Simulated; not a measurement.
# Ta (Im-3m): cell relaxations under several functionals in Python

The task is cell relaxations under several functionals, for Ta (Im-3m).

Computed with the Python package of the program. The levels of theory stand in the script.

## Step 1: Starting point

Symmetry: Im-3m, No. 229, cubic system. The conventional cell has a = 3.303 Å, b = 3.303 Å, c = 3.303 Å, α = 90.00°, β = 90.00°, γ = 90.00°. Around Ta (site symmetry m-3m) lie 8 Ta at 2.86 Å.

The script holds or builds the structure itself.

## Step 2: The code

Contents of lattice_ta.py:

```python
# -*- coding: utf-8 -*-
"""How the lattice of Ta depends on the functional."""

import argparse
import warnings

import dft
import numpy as np

parser = argparse.ArgumentParser(description="How the lattice of Ta depends on the functional.")
parser.add_argument("--cutoff-ev", type=float, default=510.0, help="plane-wave cutoff (eV)")
parser.add_argument("--mesh", type=int, nargs=3, required=True, help="k-point sampling")
parser.add_argument("--occupations", required=True, help="how the bands are filled")
parser.add_argument("--width-ev", type=float, default=0.1, help="smearing width (eV)")
parser.add_argument("--force-tol", type=float, required=True, help="force threshold (eV/A)")
args = parser.parse_args()

def edges_and_angles(cell):
    cell = np.asarray(cell)
    a, b, c = np.linalg.norm(cell, axis=1)
    cosines = cell[1] @ cell[2] / (b * c), cell[0] @ cell[2] / (a * c), cell[0] @ cell[1] / (a * b)
    return (a, b, c, *np.degrees(np.arccos(cosines)))

warnings.simplefilter("ignore", dft.DeckWarning)

xtal = (
    dft.Lattice.from_parameters(2.860101, 2.860101, 2.860101, alpha=109.47122, beta=109.47122, gamma=109.47122)
    .atom("Ta", (0.0, 0.0, 0.0))
)

calculation = (
    xtal.calculation()
    .basis(args.cutoff_ev)
    .kpoints(*args.mesh)  # sampling of the Brillouin zone
    .occupations(args.occupations, width=args.width_ev)  # fractional filling near the Fermi level
    .relax(cell=True, force_tolerance=args.force_tol)
)

levels = [("r2scan", "rvv10"), ("pbe", "d3bj"), ("rpbe", "none"), ("pbesol", "none")]
print("level            a       b       c    alpha   beta  gamma  V/atom  steps")
for name, dispersion in levels:
    seen = []
    run = calculation.functional(name, dispersion=dispersion).session().plan()
    done = run.execute(on_event=lambda e: seen.append(e) if e["event"] == "relax_step" else None)
    cell = done.lattice.cell_ang
    label = name if dispersion == "none" else f"{name}+{dispersion}"
    print("{:13s} {:7.4f} {:7.4f} {:7.4f} {:6.2f} {:6.2f} {:6.2f}".format(label, *edges_and_angles(cell)), f"{abs(np.linalg.det(cell)) / len(done.lattice.sites):7.3f} {len(seen):5d}")
```

## Step 3: The input behind the calls

The engine receives this input (first run):

```yaml
crystal:
  lattice:
    a: 2.860101
    b: 2.860101
    c: 2.860101
    alpha: 109.47122
    beta: 109.47122
    gamma: 109.47122
  atoms:
    - { symbol: Ta, position: [0.0, 0.0, 0.0] }
basis:
  ecutwfc: 510.0
kpoints:
  mp_grid:
    grid: [13, 13, 13]
hamiltonian:
  xc: r2scan
  dispersion: rvv10
scf:
  occupations:
    method: fermi_dirac
    width: 0.1
relax:
  f_tol: 0.01
  cell: {}
```

## Step 4: Launch

On the command line:

```console
$ python lattice_ta.py --mesh 13 13 13 --occupations fermi_dirac --force-tol 0.01
```

The log of the run:

```text
level            a       b       c    alpha   beta  gamma  V/atom  steps
r2scan+rvv10   2.8552  2.8552  2.8552 109.47 109.47 109.47  17.919     4
pbe+d3bj       2.8476  2.8476  2.8476 109.47 109.47 109.47  17.774     5
rpbe           2.8934  2.8934  2.8934 109.47 109.47 109.47  18.647     5
pbesol         2.8438  2.8438  2.8438 109.47 109.47 109.47  17.704     5
```

Wall time 32 s (1 thread of Arm Neoverse V1, shared host); peak memory 0.44 GiB.

## Step 5: The engine's runs

The 4 runs, in the order started:

```csv
run,functional,dispersion,energy (eV/atom),final volume (Å³/atom),pressure (GPa),SCF cycles in all,CPU time (s)
1,r2scan,rvv10,-9941.5656,17.92,-0.02,21,12
2,pbe,d3bj,-9932.9357,17.77,0.00,22,5.9
3,rpbe,none,-9944.8285,18.65,-0.05,24,6.3
4,pbesol,none,-9806.5210,17.70,0.01,22,5.9
```

Energies are free energies F = E - TS of the smeared occupations. Totals hang on method, basis and potentials, so only like runs compare.

## Step 6: The relaxation of run 1, step by step

Relaxation path:

| step | energy from step 1 (eV/cell) | largest force component (eV/Å) | pressure (GPa) | volume (Å³) |
| --- | --- | --- | --- | --- |
| 1 | 0.0000 | 0.0000 | -1.08 | 18.01 |
| 2 | 0.0026 | 0.0000 | 3.49 | 17.63 |
| 3 | -0.0004 | 0.0000 | -0.02 | 17.92 |
| 4 | -0.0003 | 0.0000 | -0.02 | 17.92 |

Step 1 is the start. Step 4 repeats the geometry before it on a plane-wave basis chosen anew for that cell, so its energy need not be comparable with the rows above. Step 2 was tried and not accepted.

Lengths and angles in the start's conventional setting:

|  | before | after | change |
| --- | --- | --- | --- |
| a (Å) | 3.303 | 3.297 | -0.2 % |
| b (Å) | 3.303 | 3.297 | -0.2 % |
| c (Å) | 3.303 | 3.297 | -0.2 % |
| volume (Å³/atom) | 18.01 | 17.92 | -0.5 % |
| shortest distance (Å) | 2.860 | 2.855 | -0.2 % |
| space group (0.01 Å) | Im-3m | Im-3m | same |

The run keeps the 48 symmetry operations of the start, so it could not have lowered the symmetry.

## Step 7: The relaxation of run 4, step by step

Relaxation path:

```csv
step,energy from step 1 (eV/cell),largest force component (eV/Å),pressure (GPa),volume (Å³)
1,0.0000,0.0000,-3.45,18.01
2,0.0279,0.0000,11.67,16.81
3,-0.0033,0.0000,-0.21,17.72
4,-0.0034,0.0000,0.00,17.70
5,-0.0033,0.0000,0.01,17.70
```

Step 1 is the start. Step 5 repeats the geometry before it on a plane-wave basis chosen anew for that cell, so its energy need not be comparable with the rows above. Step 2 was tried and not accepted.

Lengths and angles in the start's conventional setting:

|  | before | after | change |
| --- | --- | --- | --- |
| a (Å) | 3.303 | 3.284 | -0.6 % |
| b (Å) | 3.303 | 3.284 | -0.6 % |
| c (Å) | 3.303 | 3.284 | -0.6 % |
| volume (Å³/atom) | 18.01 | 17.70 | -1.7 % |
| shortest distance (Å) | 2.860 | 2.844 | -0.6 % |
| space group (0.01 Å) | Im-3m | Im-3m | same |

The run keeps the 48 symmetry operations of the start, so it could not have lowered the symmetry.

## Step 8: Outcome

```
      quantity                                   value
 runs compared                                       4
relaxed volume  17.70 (pbesol) to 18.65 Å³/atom (rpbe)
```

In words: From smallest to largest: PBEsol (17.70 Å³ an atom, -1.7 % against the start), PBE+D3BJ (17.77 Å³ an atom, -1.3 % against the start), r2SCAN+RVV10 (17.92 Å³ an atom, -0.5 % against the start) and RPBE (18.65 Å³ an atom, +3.5 % against the start). The spread is 5.3 % in volume. In run 1, the volume shrank by 0.5 % over 1 move, and the space group stayed Im-3m. In run 4, over 2 moves the cell shrank by 1.7 % in volume, and the space group stayed Im-3m. Edges and angles that the script prints are those of the cell as typed, here a primitive one. Spin-orbit coupling, which matters for elements this heavy, is left out.
